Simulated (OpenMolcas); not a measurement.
**Cr⁴⁺ among point charges: CASSCF and CASPT2 levels and susceptibility**

Aim: the splitting of the states of Cr⁴⁺ in the field of 8 point charges, its lowest levels with spin-orbit coupling and its magnetic susceptibility.

The numbers are computed with OpenMolcas 26.06 (state-averaged CASSCF and CASPT2, spin-orbit coupling by RASSI with atomic mean-field integrals), except any that are marked as measured or tabulated.

## 1. The atom as given

* Species: Cr⁴⁺ (chromium, Z = 24, 20 electrons)
* Basis: ANO-RCC-VDZP [5s4p2d1f], 34 functions
* Scalar Hamiltonian: DKH2, point nucleus
* Inactive shells: 1s 2s 2p 3s 3p
* Active space: 2 electrons in 5 orbitals (3d)
* Some configurations of this space: 3d²
* Orbitals: optimised for each spin and parity, averaged over all roots

The outer shells:

3d2
```
3d [↑ ][↑ ][  ][  ][  ]
```

The ion sits among 8 point charges of -0.8 e arranged as a cube (Oh), 1.73 Å from the ion.

The work runs as a chain of OpenMolcas steps in one folder; each step below is one input file. Labels, J, g values, rates, χT and fits are worked out afterwards by a script from the matrices that RASSI stores. The input lists half of the charges; inversion (Group=XYZ) makes the rest.

## 2. GATEWAY and SEWARD: basis and integrals

File a.inp:

```
&GATEWAY
Coord
1

Cr 0.0 0.0 0.0
Basis=ANO-RCC-VDZP
Group=XYZ
NoMove
AngMom=0.0 0.0 0.0
AMFI
XField
4 Angstrom 0
0.998816 0.998816 0.998816 -0.800000
0.998816 0.998816 -0.998816 -0.800000
0.998816 -0.998816 0.998816 -0.800000
0.998816 -0.998816 -0.998816 -0.800000
&SEWARD
```

On the command line:

```bash
> OMP_NUM_THREADS=1 MOLCAS_MEM=1689 MOLCAS_PROJECT=a pymolcas a.inp > a.log
```

The log of the run:

```text
Basis set label: CR.ANO-RCC...5S4P2D1F.

      Electronic valence basis set:
      ------------------
      Associated Effective Charge  24.000000 au
      Associated Actual Charge     24.000000 au
      Nuclear Model: Point charge

      Shell  nPrim  nBasis  Cartesian Spherical Contaminant
         s      21       5        X
         p      15       4        X
         d      10       2                 X
         f       6       1                 X
                  Relativistic Douglas-Kroll-Hess integrals:
                    - DKH order of Hamiltonian: 2
                    - DKH order of Properties : 0
                  Atomic mean-field integrals
```

## 3. CASSCF: triplets of even parity, 10 roots

File a.inp:

```
&RASSCF
FileOrb=start.orb
Symmetry=1
Spin=3
nActEl=2 0 0
Inactive=3 6
Ras2=5 0
CIRoot=10 10 1
SDav=10
CIMx=300
Iter=120 100
PrWF=0.3
OrbListing=Nothing
MaxOrb=0
>>> COPY $Project.JobIph JOB001
```

start.orb holds the contracted functions of the basis, ordered by shell, or the orbitals of the step before.

The log of the run, shortened:

```text
[...]
      Number of active orbitals                  5
[...]
      Spin quantum number                      1.0
[...]
      Active orbitals                            5   0
[...]
      Number of CSFs                            10
      Number of root(s) required                10
[...]
      Convergence after  7 iterations
[...]
      Natural orbitals and occupation numbers for root  1
      sym 1:   0.000000   0.000000   1.000000   0.000000   1.000000
      Natural orbitals and occupation numbers for root  2
      sym 1:   0.971423  -0.000000   0.971423   0.028577   0.028577
      Natural orbitals and occupation numbers for root  3
      sym 1:  -0.000000   0.768979   0.231021   0.231021   0.768979
::    RASSCF root number  1 Total energy:  -1053.84300854
::    RASSCF root number  2 Total energy:  -1053.83236849
::    RASSCF root number  3 Total energy:  -1053.83236849
[...]
::    RASSCF root number  7 Total energy:  -1053.82404842
::    RASSCF root number  8 Total energy:  -1053.74301703
::    RASSCF root number  9 Total energy:  -1053.74301703
::    RASSCF root number 10 Total energy:  -1053.74301703
```

## 4. Reference wave functions, singlets of even parity, 15 roots

File a.inp:

```
&RASSCF
FileOrb=start.orb
Symmetry=1
Spin=1
nActEl=2 0 0
Inactive=3 6
Ras2=5 0
CIRoot=15 15 1
SDav=15
CIMx=300
Iter=120 100
PrWF=0.3
OrbListing=Nothing
MaxOrb=0
>>> COPY $Project.JobIph JOB002
```

On the command line:

```bash
> OMP_NUM_THREADS=1 MOLCAS_MEM=1689 MOLCAS_PROJECT=a pymolcas a.inp > a.log
```

The log of the run, shortened:

```text
[...]
      Number of active orbitals                  5
[...]
      Spin quantum number                      0.0
[...]
      Active orbitals                            5   0
[...]
      Number of CSFs                            15
      Number of root(s) required                15
[...]
      Convergence after  7 iterations
[...]
      Natural orbitals and occupation numbers for root  1
      sym 1:   0.156602   0.010282   0.792989   0.247138   0.792989
      Natural orbitals and occupation numbers for root  2
      sym 1:   0.028877   0.265732   0.792989   0.119412   0.792989
      Natural orbitals and occupation numbers for root  3
      sym 1:   0.694793   0.322929   0.679299   0.302201   0.000778
::    RASSCF root number  1 Total energy:  -1053.76418078
::    RASSCF root number  2 Total energy:  -1053.76418078
::    RASSCF root number  3 Total energy:  -1053.75574867
[...]
::    RASSCF root number 12 Total energy:  -1053.71245754
::    RASSCF root number 13 Total energy:  -1053.71245754
::    RASSCF root number 14 Total energy:  -1053.71245754
::    RASSCF root number 15 Total energy:  -1053.55179044
```

## 5. RASSI: spin-orbit coupling between the states

File a.inp:

```
&RASSI
NrOfJobIphs=2 10 15
1 2 3 4 5 6 7 8 9 10
1 2 3 4 5 6 7 8 9 10 11 12 13 14 15
IphNames
JOB001
JOB002
EJob
SpinOrbit
DIPRint=1.0
SOCoupling=1000.0
Subsets=2
Property=9
'ANGMOM' 1 'ANGMOM' 2 'ANGMOM' 3 'MLTPL  1' 1 'MLTPL  1' 2 'MLTPL  1' 3
'AMFI' 1 'AMFI' 2 'AMFI' 3
SOProperty=3
'ANGMOM' 1 'ANGMOM' 2 'ANGMOM' 3
```

The log of the run:

```text
SPIN-FREE ENERGIES:
  (Shifted by EMIN (a.u.) =      -1053.8430085351)

 SF State       Relative EMIN(au)   Rel lowest level(eV)    D:o, cm**(-1)      L_eff

     1             0.0000000000        0.0000000000              0.0000         3.0
     2             0.0106400421        0.2895302962           2335.2193         3.0
     3             0.0106400421        0.2895302962           2335.2193         3.0
     4             0.0106400421        0.2895302962           2335.2193         3.0
     5             0.0189601199        0.5159311454           4161.2653         3.0
     6             0.0189601199        0.5159311454           4161.2653         3.0
     7             0.0189601199        0.5159311454           4161.2653         3.0
    11             0.0788277508        2.1450123740          17300.6915         2.2
    12             0.0788277508        2.1450123740          17300.6915         2.2
    13             0.0872598672        2.3744619489          19151.3272         2.0
    14             0.0872598672        2.3744619489          19151.3272         2.0
    15             0.0872598672        2.3744619489          19151.3272         2.0
    10             0.0999915050        2.7209074650          21945.5987         1.0
     8             0.0999915050        2.7209074650          21945.5987         1.0
     9             0.0999915050        2.7209074650          21945.5987         1.0
    16             0.1199960867        3.2652598621          26336.0969         4.0
    17             0.1231218480        3.3503161617          27022.1222         4.0
    18             0.1231218480        3.3503161617          27022.1222         4.0
    19             0.1231218480        3.3503161617          27022.1222         4.0
    20             0.1276192221        3.4726959453          28009.1817         3.9
    21             0.1276192221        3.4726959453          28009.1817         3.9
    22             0.1305509915        3.5524734534          28652.6307         4.0
    23             0.1305509915        3.5524734534          28652.6307         4.0
    24             0.1305509915        3.5524734534          28652.6307         4.0
    25             0.2912180917        7.9244479756          63914.9833         0.1
     Dipole printing threshold changed to   1.00000000E+00
Eigenvalues of complex Hamiltonian:
   -----------------------------------
  (Shifted by EMIN (a.u.) =      -1053.8430085351)

 SO State       Relative EMIN(au)   Rel lowest level(eV)    D:o, cm**(-1)     J-value

     1            -0.0004799013        0.0000000000              0.0000         2.3
     2            -0.0004799013        0.0000000000              0.0000         2.3
     3            -0.0004799013        0.0000000000              0.0000         2.3
     4             0.0098610255        0.2813909540           2269.5711         2.4
     5             0.0100868191        0.2875351112           2319.1271         2.2
     6             0.0100868191        0.2875351112           2319.1271         2.1
     7             0.0103653537        0.2951144243           2380.2584         2.7
     8             0.0103653537        0.2951144243           2380.2584         2.5
     9             0.0103653537        0.2951144243           2380.2584         2.5
    10             0.0107853089        0.3065419854           2472.4279         2.7
    11             0.0107853089        0.3065419854           2472.4279         2.5
    12             0.0107853089        0.3065419854           2472.4279         2.5
    13             0.0180838956        0.5051466495           4074.2825         2.4
    14             0.0180838956        0.5051466495           4074.2825         2.4
    15             0.0180838956        0.5051466495           4074.2825         2.5
    16             0.0186361993        0.5201755964           4195.4991         2.6
    17             0.0186361993        0.5201755964           4195.4991         2.9
    18             0.0203372608        0.5664638380           4568.8390         3.4
    19             0.0203372608        0.5664638380           4568.8390         3.4
    20             0.0203372608        0.5664638380           4568.8390         2.0
    21             0.0212463273        0.5912007998           4768.3560         3.2
    22             0.0787225258        2.1552078366          17382.9235         1.3
    23             0.0787225258        2.1552078366          17382.9235         2.0
    24             0.0869526288        2.3791603465          19189.2223         1.8
    25             0.0869526288        2.3791603465          19189.2223         1.8
    26             0.0869526288        2.3791603465          19189.2223         1.1
    27             0.0983861424        2.6902821026          21698.5885         0.0
    28             0.0992255151        2.7131225979          21882.8095         0.6
    29             0.0992255151        2.7131225979          21882.8095         0.6
    30             0.0992255151        2.7131225979          21882.8095         1.0
    31             0.1009423275        2.7598394414          22259.6063         1.0
    32             0.1009423275        2.7598394414          22259.6063         2.0
    33             0.1011281470        2.7648958483          22300.3889         1.0
    34             0.1011281470        2.7648958483          22300.3889         1.8
    35             0.1011281470        2.7648958483          22300.3889         1.8
    36             0.1200216582        3.2790144806          26447.0354         3.2
    37             0.1231444470        3.3639898906          27132.4083         3.7
    38             0.1231444470        3.3639898906          27132.4083         3.6
    39             0.1231444470        3.3639898906          27132.4083         2.1
    40             0.1276507683        3.4866131418          28121.4315         3.4
    41             0.1276507683        3.4866131418          28121.4315         2.8
Weights of the five most important spin-orbit-free states for each spin-orbit state.

 SO State  Total energy (au)           Spin-free states, spin, and weights
 -------------------------------------------------------------------------------------------------------
    1        -0.000480       1 1.0  0.9580    4 1.0  0.0152    3 1.0  0.0131    2 1.0  0.0130   14 0.0  0.0002
    2        -0.000480       1 1.0  0.9580    4 1.0  0.0159    2 1.0  0.0133    3 1.0  0.0121   13 0.0  0.0002
    3        -0.000480       1 1.0  0.9580    3 1.0  0.0161    2 1.0  0.0150    4 1.0  0.0102   14 0.0  0.0002
    4         0.009861       4 1.0  0.3333    3 1.0  0.3333    2 1.0  0.3333    6 1.0  0.0000    5 1.0  0.0000
    5         0.010087       4 1.0  0.3729    3 1.0  0.3657    2 1.0  0.1558    7 1.0  0.0518    6 1.0  0.0265
    6         0.010087       2 1.0  0.4405    3 1.0  0.2305    4 1.0  0.2234    5 1.0  0.0434    6 1.0  0.0432
    7         0.010365       3 1.0  0.4584    4 1.0  0.4564    1 1.0  0.0412    5 1.0  0.0190    6 1.0  0.0184
    8         0.010365       2 1.0  0.4582    4 1.0  0.4570    1 1.0  0.0412    7 1.0  0.0185    6 1.0  0.0181
    9         0.010365       3 1.0  0.4568    2 1.0  0.4566    1 1.0  0.0412    7 1.0  0.0189    5 1.0  0.0177
   10         0.010785       4 1.0  0.4857    3 1.0  0.4851    5 1.0  0.0123    6 1.0  0.0120    2 1.0  0.0044
   11         0.010785       2 1.0  0.4902    4 1.0  0.4758    7 1.0  0.0124    6 1.0  0.0119    3 1.0  0.0092
   12         0.010785       3 1.0  0.4809    2 1.0  0.4806    4 1.0  0.0137    7 1.0  0.0119    5 1.0  0.0119
```

These steps: 4.3 s of run time, 1 thread of Arm Neoverse V2, shared host.

States without spin-orbit coupling:

```tsv
state	degeneracy	E (cm-1)	free-ion L (%)
3A2	1	0	F (100)
3T2	3	2335	F (100)
3T1	3	4161	F (100)
1E	2	17301	D (94)
1T2	3	19151	D (98)
3T1	3	21946	P (100)
1A1	1	26336	G (99)
1T1	3	27022	G (100)
1E	2	28009	G (94)
1T2	3	28653	G (98)
1A1	1	63915	S (99)
```

With spin-orbit coupling:

```tsv
E (cm-1)	Degeneracy	Label	2S+1
0.0	3	T2	3
2270	1	A2	3
2319	2	E	3
2380	3	T2	3
2472	3	T1	3
4074	3	T2	3
4195	2	E	3
4569	3	T1	3
4768	1	A1	3
17383	2	E	1
19189	3	T2	1
21699	1	A1	3
21883	3	T1	3
22260	2	E	3
22300	3	T2	3
26447	1	A1	1
27132	3	T1	1
28121	2	E	1
28763	3	T2	1
64036	1	A1	1
```

Powder χT (cm³ K/mol): 0.49 at 2 K, 0.49 at 5 K, 0.50 at 10 K, 0.51 at 20 K, 0.53 at 50 K, 0.57 at 100 K, 0.62 at 150 K, 0.66 at 200 K, 0.70 at 250 K, 0.74 at 300 K.

A ligand-field fit to the states below 45000 cm-1 gives 10Dq = -2413 cm-1, B = 1269 cm-1 and C = 4760 cm-1 (C/B = 3.75), with a deviation of 51 cm-1.

Orbitals of the lowest block (energies include the constant potential of the surroundings):

```tsv
shell	space	energy (hartree)	mean occupation	⟨r²⟩ (bohr²)
1s	inactive	-222.3677	2.000	0.00539
2s	inactive	-26.9954	2.000	0.100
2p	inactive	-22.6257	6.000	0.0823
3s	inactive	-3.6287	2.000	0.890
3p	inactive	-2.2989	6.000	0.997
3d	RAS2		2.000	1.26
```

## 6. CASPT2: IPEA 0.25, imaginary shift 0.1 (closed shells correlated: 3s 3p)

File a.inp:

```
>>> COPY JOB001 $Project.JobIph
&CASPT2
Multistate=10 1 2 3 4 5 6 7 8 9 10
NoMult
Frozen=2 3
IPEA=0.25
Imaginary=0.1
MaxIter=60
WThr=0.0 0.3 0.05
PrWF=0.5
NoMix
>>> COPY JOB002 $Project.JobIph
&CASPT2
Multistate=15 1 2 3 4 5 6 7 8 9 10 11 12 13 14 15
NoMult
Frozen=2 3
IPEA=0.25
Imaginary=0.1
MaxIter=60
WThr=0.0 0.3 0.05
PrWF=0.5
NoMix
```

The log of the run:

```text
Orbital specifications:
      -----------------------

      Symmetry species                           1   2
                                                ag  au
      Frozen orbitals                            2   3
      Inactive orbitals                          1   3
      Active orbitals                            5   0
      Secondary orbitals                         7  13
      Deleted orbitals                           0   0
      Number of basis functions                 15  19
Type of calculation                        SS-CASPT2
      Fock operator                              state-specific
      IPEA shift                                 0.25
      Real shift                                 0.00
      Imaginary shift                            0.10
      The input orbitals will be transformed to quasi-canonical
Reference energy:       -1053.8430085351
      E2 (Non-variational):      -0.2270090635
      Shift correction:          -0.0000610763
      E2 (Variational):          -0.2270701398
      Total energy:           -1054.0700786749
      Residual norm:              0.0000000362
      Reference weight:           0.96535
      Contributions to the CASPT2 correlation energy
      Active & Virtual Only:         -0.0031776363
      One Inactive Excited:          -0.0765359721
      Two Inactive Excited:          -0.1472954551
Reference energy:       -1053.8323684930
      E2 (Non-variational):      -0.2271810217
      Shift correction:          -0.0000615520
      E2 (Variational):          -0.2272425737
      Total energy:           -1054.0596110667
      Residual norm:              0.0000000921
      Reference weight:           0.96522
      Contributions to the CASPT2 correlation energy
      Active & Virtual Only:         -0.0032177359
      One Inactive Excited:          -0.0766048581
      Two Inactive Excited:          -0.1473584278
::    CASPT2 Root  1     Total energy:  -1054.07007867
::    CASPT2 Root  2     Total energy:  -1054.05961107
::    CASPT2 Root  3     Total energy:  -1054.06227033
::    CASPT2 Root  4     Total energy:  -1054.06221057
::    CASPT2 Root  5     Total energy:  -1054.05143109
::    CASPT2 Root  6     Total energy:  -1054.05145091
::    CASPT2 Root  7     Total energy:  -1054.05359824
::    CASPT2 Root  8     Total energy:  -1053.98606275
::    CASPT2 Root  9     Total energy:  -1053.98567016
::    CASPT2 Root 10     Total energy:  -1053.98569320
Orbital specifications:
      -----------------------

      Symmetry species                           1   2
                                                ag  au
      Frozen orbitals                            2   3
      Inactive orbitals                          1   3
      Active orbitals                            5   0
      Secondary orbitals                         7  13
      Deleted orbitals                           0   0
      Number of basis functions                 15  19
Type of calculation                        SS-CASPT2
      Fock operator                              state-specific
      IPEA shift                                 0.25
      Real shift                                 0.00
      Imaginary shift                            0.10
      The input orbitals will be transformed to quasi-canonical
Reference energy:       -1053.7641807843
      E2 (Non-variational):      -0.2414306233
      Shift correction:          -0.0000732691
      E2 (Variational):          -0.2415038924
      Total energy:           -1054.0056846767
      Residual norm:              0.0000001035
      Reference weight:           0.96152
      Contributions to the CASPT2 correlation energy
      Active & Virtual Only:         -0.0080194181
      One Inactive Excited:          -0.0777343283
      Two Inactive Excited:          -0.1556768768
Reference energy:       -1053.7641807843
      E2 (Non-variational):      -0.2413824408
      Shift correction:          -0.0000732331
      E2 (Variational):          -0.2414556739
      Total energy:           -1054.0056364583
      Residual norm:              0.0000001044
      Reference weight:           0.96154
      Contributions to the CASPT2 correlation energy
      Active & Virtual Only:         -0.0080194251
      One Inactive Excited:          -0.0777337700
      Two Inactive Excited:          -0.1556292457
::    CASPT2 Root  1     Total energy:  -1054.00568468
::    CASPT2 Root  2     Total energy:  -1054.00563646
::    CASPT2 Root  3     Total energy:  -1053.99786565
::    CASPT2 Root  4     Total energy:  -1053.99789032
::    CASPT2 Root  5     Total energy:  -1053.99788132
::    CASPT2 Root  6     Total energy:  -1053.96235815
::    CASPT2 Root  7     Total energy:  -1053.95696342
::    CASPT2 Root  8     Total energy:  -1053.95850899
::    CASPT2 Root  9     Total energy:  -1053.95850327
::    CASPT2 Root 10     Total energy:  -1053.95281977
::    CASPT2 Root 11     Total energy:  -1053.95279677
::    CASPT2 Root 12     Total energy:  -1053.95010009
::    CASPT2 Root 13     Total energy:  -1053.94999429
::    CASPT2 Root 14     Total energy:  -1053.94972474
::    CASPT2 Root 15     Total energy:  -1053.81725048
```

Time for this run: 1.4 s (1 thread of Arm Neoverse V2, shared host).

SS-CASPT2: lowest energy less the reference's lowest, -0.2271 hartree; reference weights 0.955 to 0.965.

Spin-free states, with their symmetry labels:

```tsv
state	degeneracy	E (cm-1)	free-ion L (%)
3A2	1	0	F (100)
3T2	3	1913	F (100)
3T1	3	3933	F (100)
1E	2	14138	D (94)
1T2	3	15846	D (98)
3T1	3	18495	P (100)
1A1	1	23642	G (99)
1T1	3	24600	G (100)
1E	2	25738	G (94)
1T2	3	26367	G (98)
1A1	1	55489	S (99)
```

With spin-orbit coupling:

| E (cm-1) | Degeneracy | Label | 2S+1 |
| --- | --- | --- | --- |
| 0 | 3 | T2 | 3 |
| 1870 | 1 | A2 | 3 |
| 1930 | 2 | E | 3 |
| 2010 | 3 | T2 | 3 |
| 2080 | 3 | T1 | 3 |
| 3860 | 3 | T2 | 3 |
| 3970 | 2 | E | 3 |
| 4360 | 3 | T1 | 3 |
| 4560 | 1 | A1 | 3 |
| 14240 | 2 | E | 1 |
| 15910 | 3 | T2 | 1 |
| 18270 | 1 | A1 | 3 |
| 18450 | 3 | T1 | 3 |
| 18830 | 2 | E | 3 |
| 18880 | 3 | T2 | 3 |
| 23780 | 1 | A1 | 1 |
| 24730 | 3 | T1 | 1 |
| 25870 | 2 | E | 1 |
| 26500 | 3 | T2 | 1 |
| 55640 | 1 | A1 | 1 |

Powder χT (cm³ K/mol): 0.41 at 2 K, 0.41 at 5 K, 0.42 at 10 K, 0.43 at 20 K, 0.46 at 50 K, 0.50 at 100 K, 0.55 at 150 K, 0.60 at 200 K, 0.65 at 250 K, 0.70 at 300 K.

## 7. The methods side by side

A. CASSCF
B. SS-CASPT2, IPEA 0.25, imaginary shift 0.1 (closed shells correlated: 3s 3p)

```tsv
method	ground state	first state of that spin (cm-1)	first gap with spin-orbit (cm-1)	χT at 300 K
A	3A2	3T2 2335	2269.6	0.74
B	3A2	3T2 1913	1869.5	0.70
```

## 8. What came out

| quantity | value |
| --- | --- |
| method | SS-CASPT2, IPEA 0.25, imaginary shift 0.1 (closed shells correlated: 3s 3p) |
| spin-free ground state | 3A2, 1-fold in its orbital part |
| first state of the same spin within the active space | 3T2 at 1910 cm⁻¹ |
| lowest level | 3-fold T2 |
| next level | 1869.5 cm⁻¹ |
| χT at 300 K | 0.70 cm³ K/mol |
| effective moment at 300 K | 2.37 μB |

Cost by method:

```tsv
method	time of its own steps	time with the reference
A. CASSCF	4.3 s	4.3 s
B. SS-CASPT2, IPEA 0.25, imaginary shift 0.1, +3s 3p	1.4 s	5.7 s
```

Times are of one thread on a shared host.

In words: The spin-free ground state (3A2) comes to 100 % from free-ion F terms and keeps the highest spin of the shell. χT at 300 K is 0.70, against 1.00 cm³ K/mol for the spin alone, so spin-orbit coupling lowers it. CASPT2 does not keep the components of a term degenerate, and the means are used. The field of point charges can differ much from that of real complexes. Point charges carry no covalency, so the field is a model and not that of real ligands.
